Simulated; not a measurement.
**ScCuO2: a scan of the volume**

The task, for ScCuO2: follow energy and moments against volume.

Computed with an electronic-structure code (DFT PBE+U, scalar-relativistic, plane waves, PAW, unless a step's input says otherwise).

**1. The structure to begin with**

It takes space group R-3m (No. 166, trigonal). The conventional cell has a = 3.215 Å, b = 3.215 Å, c = 17.089 Å, α = 90.00°, β = 90.00°, γ = 120.00°. Sc (site symmetry -3m) has 6 O at 2.13 Å as nearest neighbours. Cu (site symmetry -3m) is surrounded by 2 O at 1.80 Å. O (site symmetry 3m) has 1 Cu at 1.80 Å and 3 Sc at 2.13 Å as nearest neighbours.

As a file:

```cif
data_structure
_symmetry_space_group_name_H-M 'P 1'
_symmetry_Int_Tables_number 1
_cell_length_a 5.9912
_cell_length_b 5.9912
_cell_length_c 5.9912
_cell_angle_alpha 31.132
_cell_angle_beta 31.132
_cell_angle_gamma 31.132
_cell_volume 51.01
loop_
_atom_site_label
_atom_site_type_symbol
_atom_site_fract_x
_atom_site_fract_y
_atom_site_fract_z
_atom_site_occupancy
Sc1 Sc 0.50000 0.50000 0.50000 1
Cu1 Cu 0.00000 0.00000 0.00000 1
O1 O 0.10520 0.10520 0.10520 1
O2 O 0.89480 0.89480 0.89480 1
```

Source of the structure: the Crystallography Open Database. It is taken as it stands there.

**2. The base input**

input.yaml

```yaml
crystal:
  lattice:
    - [1.6077489855, 0.9282343096, 5.69633]
    - [-1.6077489855, 0.9282343096, 5.69633]
    - [0.0, -1.8564686191, 5.69633]
  atoms:
    - { symbol: Sc, position: [0.5, 0.5, 0.5] }
    - { symbol: Cu, position: [0.0, 0.0, 0.0] }
    - { symbol: O, position: [0.1052, 0.1052, 0.1052] }
    - { symbol: O, position: [0.8948, 0.8948, 0.8948] }
basis:
  ecutwfc: 420
kpoints:
  mp_grid: { grid: [12, 12, 12] }
hamiltonian:
  xc: pbe
  hubbard: { sites: [{ species: Cu, l: d, u_eff: 4.0 }] }
scf:
  occupations: { method: gaussian, width: 0.02 }
output:
  forces: true
  stress: true
  eigenvalues: true
  populations: true
```

Its results, from an earlier run: -2474.9444 eV/atom at zero smearing, pressure 3.92 GPa, largest force 1.263 eV/Å, gap on the mesh 2.73 eV, in 9 SCF cycles and 19 s.

**3. V/V0 = 1.06, start: large parallel starting moments**

input.yaml

```yaml
crystal:
  lattice:
    - [1.6392814809, 0.9464396043, 5.8080511087]
    - [-1.6392814809, 0.9464396043, 5.8080511087]
    - [0.0, -1.8928792085, 5.8080511088]
  atoms:
    - { symbol: Sc, position: [0.5, 0.5, 0.5] }
    - { symbol: Cu, position: [0.0, 0.0, 0.0], spin: 2.5 }
    - { symbol: O, position: [0.1052, 0.1052, 0.1052] }
    - { symbol: O, position: [0.8948, 0.8948, 0.8948] }
basis:
  ecutwfc: 420
kpoints:
  mp_grid: { grid: [12, 12, 12] }
hamiltonian:
  xc: pbe
  hubbard: { sites: [{ species: Cu, l: d, u_eff: 4.0 }] }
scf:
  occupations: { method: gaussian, width: 0.02 }
output:
  forces: true
  stress: true
  eigenvalues: true
  populations: true
magnetization:
  spin_polarized: true
```

Run with:

```bash
$ dft run input.yaml --threads 1 --pin off --max-ram 2560MiB --backend cpu --events-out ev --progress --plain --runs-dir out
```

The log of the run, cut to the lines that bear on the results:

```text
Warning: RAYON_NUM_THREADS=1 ignored (pool sized by the plan → 1); use --threads N
[...]
Sc: projections on atomic orbitals take those of the free atom [Ne] 3s2 3p6 3d1 4s2, of charge +0.00 (hamiltonian.pseudopotentials.projection_atoms); the dataset's partial waves leave at most 3.7e-7 of an orbital's norm unspanned inside its sphere
Cu: projections on atomic orbitals take those of the free atom [Ne] 3s2 3p6 3d10 4s1, of charge +0.00 (hamiltonian.pseudopotentials.projection_atoms); the dataset's partial waves leave at most 2.0e-6 of an orbital's norm unspanned inside its sphere
O: projections on atomic orbitals take those of the free atom [He] 2s2 2p4, of charge +0.00 (hamiltonian.pseudopotentials.projection_atoms); the dataset's partial waves leave at most 1.9e-8 of an orbital's norm unspanned inside its sphere
[...]
Pseudopotentials: kind: paw
Pseudopotential: Sc, paw, valence charge 11, recommended cutoff 420 eV (normal), Sc.paw
Pseudopotential: Cu, paw, valence charge 19, recommended cutoff 420 eV (normal), Cu.paw
Pseudopotential: O, paw, valence charge 6, recommended cutoff 420 eV (normal), O.paw
Functional definition: PBE
[...]
Crystal: 4 atoms, lattice volume = 54.066 Å³
Basis set: ecut = 420 eV, 1075 PW (Γ), FFT grids on a1−a3, a2−a3, a3, exchange–correlation on 48×48×90 points (8 copies of the dense FFT grid, shifted against one another)
Bands: 27, of which v1, the nominal top of the filled ones, is band 21 counted from 1 (20 counted from 0)
Symmetry: 12 space group operations
[...]
WARN: the starting moments were not kept: the SCF closed with an absolute magnetisation of 1.5e-6 μB, where they sum to 2.5 μB in size (1 site). That is at most 0.1 of that sum. Measured as dr2_m measures the in/out step, that magnetisation stands 6.9e-13 eV from none, at or under the [...]
SCF converged after 18 iterations
Magnetization: 0.0000 μB (21.0000 up, 21.0000 down)
Absolute magnetization: 0.0000 μB (∫|ρ↑−ρ↓|, with the PAW one-centre terms)
Spin contamination: 0.0000 ħ² per cell (⟨S²⟩ above its minimum at these occupations)
Per-site moments (μB) at R_I (Å): [(-1.6220497706194213e-7, 0.8971322710670643), (-1.274894307704056e-7, 0.7561211335904481), (3.4696757216046083e-7, 0.7561211335904491), (3.469675721396639e-7, 0.7561211335904481)]
Free energy (F): -9899.771558 eV
[...]
E sigma→0 (E₀):  -9899.771558 eV
Fermi energy:    9.459900 eV
[...]
--- Forces (eV/Å), atoms counted from 1 ---
  atom   1  Sc     0.00000000    -0.00000000     0.00000000
  atom   2  Cu    -0.00000000     0.00000000     0.00000000
  atom   3  O      0.00000000     0.00000000     1.19310680
  atom   4  O      0.00000000    -0.00000000    -1.19310680
[...]
--- Stress (GPa, compression-positive) ---
       -5.539894       0.000000       0.000000
        0.000000      -5.539894       0.000000
        0.000000       0.000000      -1.265760
  P = ⅓ Tr σ = -4.1152 GPa (-41.152 kbar)
--- Band table (eV; the first three rows and the last of 378) ---
[... band rows left out ...]
[...]
Occupation matrices written to <dir>
--- Löwdin populations: 4 sites ---
  site symbol       q [e]    m [muB]
     0     Sc      9.8059    -0.0000
     1     Cu     18.4270    -0.0000
     2      O      6.8161     0.0000
     3      O      6.8161     0.0000
  spilling = 0.003213 (of n_electrons = 42.000000)
```

It took 55 s on 1 thread of AMD EPYC 7B13 (Zen 3), shared host; peak memory 0.89 GiB.

Read-out: -2474.9429 eV/atom at zero smearing, pressure -4.12 GPa, largest force 1.193 eV/Å and a gap of 2.73 eV on the mesh. The moments have vanished. The log warns that the starting moments were lost.

**4. V/V0 = 1.12, start: large parallel starting moments**

input.yaml, as its differences from that of step 3:

```diff
@@ -2,5 +2,5 @@
   lattice:
-    - [1.6392814809, 0.9464396043, 5.8080511087]
-    - [-1.6392814809, 0.9464396043, 5.8080511087]
-    - [0.0, -1.8928792085, 5.8080511088]
+    - [1.6696454249, 0.9639702355, 5.9156319854]
+    - [-1.6696454249, 0.9639702355, 5.9156319854]
+    - [0.0, -1.927940471, 5.9156319854]
   atoms:
```

Run with:

```bash
$ dft run input.yaml --threads 1 --pin off --max-ram 2560MiB --backend cpu --events-out ev --progress --plain --runs-dir out
```

The log of the run:

```text
Warning: RAYON_NUM_THREADS=1 ignored (pool sized by the plan → 1); use --threads N
basis.fft_grid_basis auto: the FFT boxes are laid along the combinations [[1, 0, -1], [0, 1, -1], [0, 0, 1]] of the cell's own vectors, 3.339, 3.339 and 6.222 Å long. The dense box has 24×24×45 points. Along the cell's own vectors, as sized, it would have 45×45×45, 3.52 times as many. Of the 12 symmetry operations that the crystal satisfies within crystal.symmetry.tolerance (time reversal apart; of a slab, those that keep its plane) the dense box along the cell's own vectors carries 12, and the one as laid loses 8 of those. basis.fft_grid_basis: typed keeps the cell's own vectors: state it where this run's energies or levels are differenced outside the engine with another run's, or held beside a run that keeps those vectors.
Sc: projections on atomic orbitals take those of the free atom [Ne] 3s2 3p6 3d1 4s2, of charge +0.00 (hamiltonian.pseudopotentials.projection_atoms); the dataset's partial waves leave at most 3.7e-7 of an orbital's norm unspanned inside its sphere
Cu: projections on atomic orbitals take those of the free atom [Ne] 3s2 3p6 3d10 4s1, of charge +0.00 (hamiltonian.pseudopotentials.projection_atoms); the dataset's partial waves leave at most 2.0e-6 of an orbital's norm unspanned inside its sphere
O: projections on atomic orbitals take those of the free atom [He] 2s2 2p4, of charge +0.00 (hamiltonian.pseudopotentials.projection_atoms); the dataset's partial waves leave at most 1.9e-8 of an orbital's norm unspanned inside its sphere
Engine: dft, x86_64-unknown-linux-gnu
Pseudopotentials: kind: paw
Pseudopotential: Sc, paw, valence charge 11, recommended cutoff 420 eV (normal), Sc.paw
Pseudopotential: Cu, paw, valence charge 19, recommended cutoff 420 eV (normal), Cu.paw
Pseudopotential: O, paw, valence charge 6, recommended cutoff 420 eV (normal), O.paw
Functional definition: PBE
  parameter kappa = 0.804
  parameter beta = 0.06672455060314922
  exchange = pbe_x(kappa = kappa, mu = beta*pi^2/3)
  correlation = pbe_c(beta = beta)
Crystal: 4 atoms, lattice volume = 57.127 Å³
Basis set: ecut = 420 eV, 1123 PW (Γ), FFT grids on a1−a3, a2−a3, a3, exchange–correlation on 48×48×90 points (8 copies of the dense FFT grid, shifted against one another)
Bands: 27, of which v1, the nominal top of the filled ones, is band 21 counted from 1 (20 counted from 0)
Symmetry: 12 space group operations
Space group: R-3m (ITA 166), of the structure as read, at distance tolerance 3.9e-5 Å
Magnetic group: BNS 166.97 (UNI 1327), of the structure as read, at distance tolerance 3.9e-5 Å
k-points: 189 of 1728
Non-local potential: Sc, projectors of the file, l = 0: 3, l = 1: 2, l = 2: 3, l = 3: 1
Non-local potential: Cu, projectors of the file, l = 0: 3, l = 1: 2, l = 2: 3, l = 3: 1
Non-local potential: O, projectors of the file, l = 0: 2, l = 1: 2, l = 2: 1
PAW form: soft (Blöchl's): semilocal exchange-correlation on the pseudo side does not see the compensation charge
PAW one-centre angular grid: Sc, 590 points (default); XC on 64 Gauss nodes
PAW one-centre angular grid: Cu, 590 points (default); XC on 64 Gauss nodes
PAW one-centre angular grid: O, 110 points (default); XC on 64 Gauss nodes
Initial density: superposition of atomic densities (chi_scale 0.1, normalization cell, long waves kept (reshape's long-wave potential 0.16 eV rms))
Starting moments: Σ|m| = 2.5 μB on 1 of 4 sites
Initial wavefunctions: pseudopotential atomic-orbital guess
Functional: x = pbe(κ = 0.804, μ = 0.2195149727645171), c = pbe(β = 0.06672455060314922)
iter 1 solved again at ethr=2.64e-3 eV; its pass at ethr=3.10e-3 eV (dr2=1.11e0 eV) is discarded
SCF iter   1: F=—  HF=-9897.776304 eV  |F-HF|=—  |Δ(HF+E_count)|=         —  Δρ=1.65e-1 (↑1.35e-1 ↓1.65e-1)  dr2=1.12e0  dr2_m=1.16e1  M=0.000 μB ∫|m|=0.403 μB  β_m=0.30  ethr=2.64e-3  ⟨swp⟩=1.0  Hψ=48781  notcnv=0
preconditioner: auto → none  [insulator: Δε(μ)=1.457 eV  Ē_g=9.032 eV  σ=0.020 eV  W_gap=1.00  n_scr=16 (ndim 8)  ℏωp=25.1 eV  f_vac=0.000  D(μ)=0.00/eV (n_scr^D=0)  ε∞_Penn≈8.7]
SCF iter   2: F=—  HF=-9898.572394 eV  |F-HF|=—  |Δ(HF+E_count)|=   7.96e-1  Δρ=1.13e-1 (↑1.13e-1 ↓9.84e-2)  dr2=2.69e-1  dr2_m=5.76e0  M=0.000 μB ∫|m|=0.389 μB  β_m=0.30  ethr=2.64e-3  ⟨swp⟩=2.1  Hψ=15786  notcnv=0  defer=1
SCF iter   3: F=—  HF=-9899.057813 eV  |F-HF|=—  |Δ(HF+E_count)|=   4.85e-1  Δρ=8.03e-2 (↑7.68e-2 ↓8.03e-2)  dr2=1.15e-1  dr2_m=3.18e0  M=0.000 μB ∫|m|=0.282 μB  β_m=0.30  ethr=6.41e-4  ⟨swp⟩=2.4  Hψ=17377  notcnv=0  defer=727
SCF iter   4: F=—  HF=-9899.357726 eV  |F-HF|=—  |Δ(HF+E_count)|=   3.00e-1  Δρ=6.13e-2 (↑6.13e-2 ↓5.13e-2)  dr2=4.22e-2  dr2_m=1.65e0  M=0.000 μB ∫|m|=0.245 μB  β_m=0.30  ethr=2.74e-4  ⟨swp⟩=2.2  Hψ=14601  notcnv=0  defer=734
SCF iter   5: F=—  HF=-9899.486078 eV  |F-HF|=—  |Δ(HF+E_count)|=   1.28e-1  Δρ=4.32e-2 (↑4.32e-2 ↓4.01e-2)  dr2=4.72e-3  dr2_m=9.07e-1  M=0.000 μB ∫|m|=0.191 μB  β_m=0.30  ethr=1.01e-4  ⟨swp⟩=2.0  Hψ=15057  notcnv=0  defer=733
SCF iter   6: F=—  HF=-9899.553545 eV  |F-HF|=—  |Δ(HF+E_count)|=   6.75e-2  Δρ=3.16e-2 (↑3.16e-2 ↓3.00e-2)  dr2=1.13e-3  dr2_m=4.97e-1  M=0.000 μB ∫|m|=0.153 μB  β_m=0.30  ethr=1.12e-5  ⟨swp⟩=2.1  Hψ=16216  notcnv=0  defer=733
SCF iter   7: F=—  HF=-9899.588889 eV  |F-HF|=—  |Δ(HF+E_count)|=   3.53e-2  Δρ=2.31e-2 (↑2.31e-2 ↓2.26e-2)  dr2=8.32e-5  dr2_m=2.74e-1  M=0.000 μB ∫|m|=0.122 μB  β_m=0.30  ethr=2.70e-6  ⟨swp⟩=2.0  Hψ=16991  notcnv=0  defer=733
SCF iter   8: F=—  HF=-9899.608258 eV  |F-HF|=—  |Δ(HF+E_count)|=   1.94e-2  Δρ=1.71e-2 (↑1.70e-2 ↓1.71e-2)  dr2=1.62e-5  dr2_m=1.52e-1  M=0.000 μB ∫|m|=0.098 μB  β_m=0.30  ethr=1.98e-7  ⟨swp⟩=2.2  Hψ=18953  notcnv=0  defer=733
Mixer restart at iter 8: flushing history
spin-set hold released at iteration 8 (site moments contracting): the magnetisation degrees of freedom join the quasi-Newton model from the next iteration; the mixer history was flushed
SCF iter   9: F=—  HF=-9899.619027 eV  |F-HF|=—  |Δ(HF+E_count)|=   1.08e-2  Δρ=1.28e-2 (↑1.28e-2 ↓1.28e-2)  dr2=4.10e-6  dr2_m=8.53e-2  M=0.000 μB ∫|m|=0.079 μB  β_m=0.65  ethr=3.85e-8  ⟨swp⟩=2.9  Hψ=19092  notcnv=0  defer=733
SCF iter  10: F=—  HF=-9899.633609 eV  |F-HF|=—  |Δ(HF+E_count)|=   1.46e-2  Δρ=8.08e-4 (↑3.04e-4 ↓8.08e-4)  dr2=2.44e-4  dr2_m=1.16e-4  M=0.000 μB ∫|m|=0.015 μB  β_m=0.79  ethr=9.77e-9  ⟨swp⟩=3.9  Hψ=28692  notcnv=0  defer=733
SCF iter  11: F=—  HF=-9899.634380 eV  |F-HF|=—  |Δ(HF+E_count)|=   7.70e-4  Δρ=1.46e-3 (↑1.46e-3 ↓1.02e-3)  dr2=2.44e-3  dr2_m=3.27e-5  M=0.000 μB ∫|m|=0.007 μB  β_m=0.54  ethr=9.77e-9  ⟨swp⟩=3.0  Hψ=27705  notcnv=0  defer=732  recentre
SCF iter  12: F=—  HF=-9899.633816 eV  |F-HF|=—  |Δ(HF+E_count)|=   5.64e-4  Δρ=2.79e-4 (↑1.55e-4 ↓2.79e-4)  dr2=1.78e-5  dr2_m=2.06e-5  M=0.000 μB ∫|m|=0.007 μB  β_m=0.75  ethr=9.77e-9  ⟨swp⟩=3.0  Hψ=24719  notcnv=0  defer=732
SCF iter  13: F=—  HF=-9899.633900 eV  |F-HF|=—  |Δ(HF+E_count)|=   8.38e-5  Δρ=1.09e-4 (↑1.02e-4 ↓1.09e-4)  dr2=2.27e-5  dr2_m=3.34e-7  M=0.000 μB ∫|m|=0.001 μB  β_m=0.54  ethr=9.77e-9  ⟨swp⟩=2.9  Hψ=18205  notcnv=0  defer=732
SCF iter  14: F=—  HF=-9899.633895 eV  |F-HF|=—  |Δ(HF+E_count)|=   4.87e-6  Δρ=2.34e-5 (↑2.34e-5 ↓1.76e-5)  dr2=9.61e-8  dr2_m=2.02e-7  M=0.000 μB ∫|m|=0.001 μB  β_m=0.77  ethr=2.38e-10  ⟨swp⟩=7.0  Hψ=46969  notcnv=0
iter 15 did not close the SCF: its close was put off for a magnetic moment that had not settled (scf_convergence_deferred on its scf_iter line)
SCF iter  15: F=-9899.633895 eV  HF=-9899.633895 eV  |F-HF|=9.01e-9  |Δ(HF+E_count)|=   4.86e-7  Δρ=4.20e-6 (↑4.20e-6 ↓3.47e-6)  dr2=1.26e-9  dr2_m=7.58e-9  M=0.000 μB ∫|m|=0.000 μB  β_m=0.88  ethr=2.29e-10  ⟨swp⟩=5.0  Hψ=37760  notcnv=0
iter 16 did not close the SCF: its close was put off for a magnetic moment that had not settled (scf_convergence_deferred on its scf_iter line)
SCF iter  16: F=-9899.633895 eV  HF=-9899.633895 eV  |F-HF|=4.77e-10  |Δ(HF+E_count)|=   1.49e-8  Δρ=6.41e-7 (↑6.41e-7 ↓3.92e-7)  dr2=5.67e-10  dr2_m=9.56e-11  M=0.000 μB ∫|m|=0.000 μB  β_m=0.84  ethr=3.00e-12  ⟨swp⟩=1.0  Hψ=28650  notcnv=0
SCF iter  17: F=-9899.633895 eV  HF=-9899.633895 eV  |F-HF|=2.27e-10  |Δ(HF+E_count)|=  4.91e-11  Δρ=3.97e-7 (↑2.69e-7 ↓3.97e-7)  dr2=2.58e-10  dr2_m=2.93e-11  M=0.000 μB ∫|m|=0.000 μB  ethr=1.35e-12  ⟨swp⟩=1.0  Hψ=27078  notcnv=0
SCF 1 converged in 17 iterations: F = -9899.633895 eV  dr2 = 2.58e-10
WARN: the starting moments were not kept: the SCF closed with an absolute magnetisation of 5.2e-6 μB, where they sum to 2.5 μB in size (1 site). That is at most 0.1 of that sum. Measured as dr2_m measures the in/out step, that magnetisation stands 7.9e-12 eV from none, at or under the dr2_threshold of 1.0e-7 eV: it is no larger than a step whose dr2_m would equal this threshold. The system may hold no moment; this SCF shows only that its start led to no more than that. To try another start: raise the starting moments (crystal.atoms[].spin, magnetization.per_species, magnetization.initial_magnetization, or on a non-collinear deck that types none of these the spinor_matrix: blocks that start its atoms; where the total moment is fixed, keep their sum and leave initial_magnetization as it is; typed ones take the place of any that the run laid by itself, positive ones on a crystal's lanthanoids without a Hubbard term where scf.initial_density.shell_occupations: [] is typed) or, if the notice of its spin-set hold's release reads "site moments contracting" or "site moments show no strong build", lengthen the hold (scf.mixing.spin_hold: { on: { confirm: 4 } }). Each may lead to a state that holds a moment. A second SCF, from the converged charge density, with the starting moments and any scf.initial_density.shell_occupations laid on it anew, would have followed, and was not run: the deck does not ask for one (magnetization.retry_lost_moments is false, the default). To let it run, set magnetization.retry_lost_moments: true and run the deck again, where that key's refused combinations let it; where memory then withholds it, that run's warning says so.
SCF converged after 17 iterations
Magnetization: 0.0000 μB (21.0000 up, 21.0000 down)
Absolute magnetization: 0.0000 μB (∫|ρ↑−ρ↓|, with the PAW one-centre terms)
Spin contamination: 0.0000 ħ² per cell (⟨S²⟩ above its minimum at these occupations)
Per-site moments (μB) at R_I (Å): [(-6.008574005676182e-7, 0.9137495966205225), (-2.5469742387002343e-7, 0.770126550019298), (1.2165140109184922e-6, 0.7701265500192991), (1.2165140109288482e-6, 0.770126550019298)]
Free energy (F): -9899.633895 eV
Harris-Foulkes:  -9899.633895 eV  (|F-HF|=2.27e-10)
Internal energy: -9899.633895 eV  (E = F + TS)
E sigma→0 (E₀):  -9899.633895 eV
Fermi energy:    8.691994 eV
--- Per-component energies (eV) ---
  E_band       = -696.712030
  E_kinetic    = 907.408224
  E_local      = -6887.796102  (includes V_loc(G=0)·N_el)
  E_nonlocal   = 574.040375
  E_hartree    = 2905.227510
  E_xc         = -339.709021
  E_vxc        = -430.530152  (∫ρ·V_xc dr)
  E_hubbard    = 0.466411  (on-site DFT+U / exact-exchange correction)
  E_vhub       = -18.547379  (the Hubbard potential's part of the band-sum identity)
  E_paw        = -2940.893327  (= ΣΔE_a)
  E_vpaw       = -651.746548  (= ΣTr[D̂ρ^β])
  E_aug_tail   = 0.005031  (compensation charges beyond the density's cutoff)
  E_ewald      = -4118.382998
  E_smearing   = -0.000000  (= −TS)
  E_closure    = 0.000000  (closes the sum)
  Σ components = -9899.633895   (vs F -9899.633895, Δ=0.00e0)
--- Forces (eV/Å), atoms counted from 1 ---
  atom   1  Sc    -0.00000000     0.00000000     0.00000000
  atom   2  Cu    -0.00000000     0.00000000     0.00000000
  atom   3  O     -0.00000000     0.00000000     1.14110252
  atom   4  O      0.00000000    -0.00000000    -1.14110252
  max |Σ_I F_I| component: 2.22e-16 eV/Å
--- Stress (GPa, compression-positive) ---
      -10.286718       0.000000       0.000000
        0.000000     -10.286718      -0.000000
        0.000000      -0.000000      -9.396776
  P = ⅓ Tr σ = -9.9901 GPa (-99.901 kbar)
--- Band table (eV; the first three rows and the last of 378) ---
  k-point 0 ↑: bands = ["-102.4318", "-59.9256", "-59.7979", "-59.7979", "-41.4161", "-20.0884", "-19.8473", "-19.8473", "-10.2044", "-9.2374", "1.8970", "3.8080", "3.8080", "4.9866", "5.1004", "5.3486", "5.3486", "5.9770", "5.9770", "6.0486", "6.0486", "10.0355", "10.8712", "10.8712", "11.5209", "13.3681", "13.3681"]
  k-point 1 ↑: bands = ["-102.4317", "-59.9256", "-59.7981", "-59.7979", "-41.4137", "-20.0823", "-19.8729", "-19.8518", "-10.1581", "-9.2561", "1.9592", "3.7053", "3.8319", "4.9854", "5.1331", "5.3296", "5.3675", "5.8235", "5.8646", "6.1088", "6.1575", "10.1609", "10.8536", "10.9513", "11.5281", "13.1604", "13.3540"]
  k-point 2 ↑: bands = ["-102.4317", "-59.9256", "-59.7985", "-59.7981", "-41.4073", "-20.0659", "-19.9415", "-19.8640", "-10.0320", "-9.3067", "2.1309", "3.5080", "3.8984", "4.8174", "5.1219", "5.2681", "5.4035", "5.6047", "5.8146", "6.2652", "6.2806", "10.4592", "10.8063", "11.1567", "11.5458", "12.8865", "13.3220"]
  k-point 188 ↓: bands = ["-102.4318", "-59.9256", "-59.7979", "-59.7979", "-41.4156", "-20.0899", "-19.8473", "-19.8473", "-10.0257", "-9.4549", "3.1445", "3.3512", "4.2901", "4.2901", "4.6215", "4.6215", "5.0356", "5.3502", "5.3502", "7.0391", "7.0391", "10.8511", "10.8511", "11.2367", "11.6477", "13.0813", "13.2211"]
Occupation matrices written to <dir>
--- Löwdin populations: 4 sites ---
  site symbol       q [e]    m [muB]
     0     Sc      9.7706    -0.0000
     1     Cu     18.4318    -0.0000
     2      O      6.8293     0.0000
     3      O      6.8293     0.0000
  spilling = 0.003311 (of n_electrons = 42.000000)
```

It took 57 s on 1 thread of AMD EPYC 7B13 (Zen 3), shared host; peak memory 0.9 GiB.

This run gives -2474.9085 eV/atom at zero smearing, pressure -9.99 GPa, largest force 1.141 eV/Å and a gap of 2.69 eV on the mesh. The moments have vanished. The log warns that the starting moments were lost.

(Part 1 of 2 ends here.)
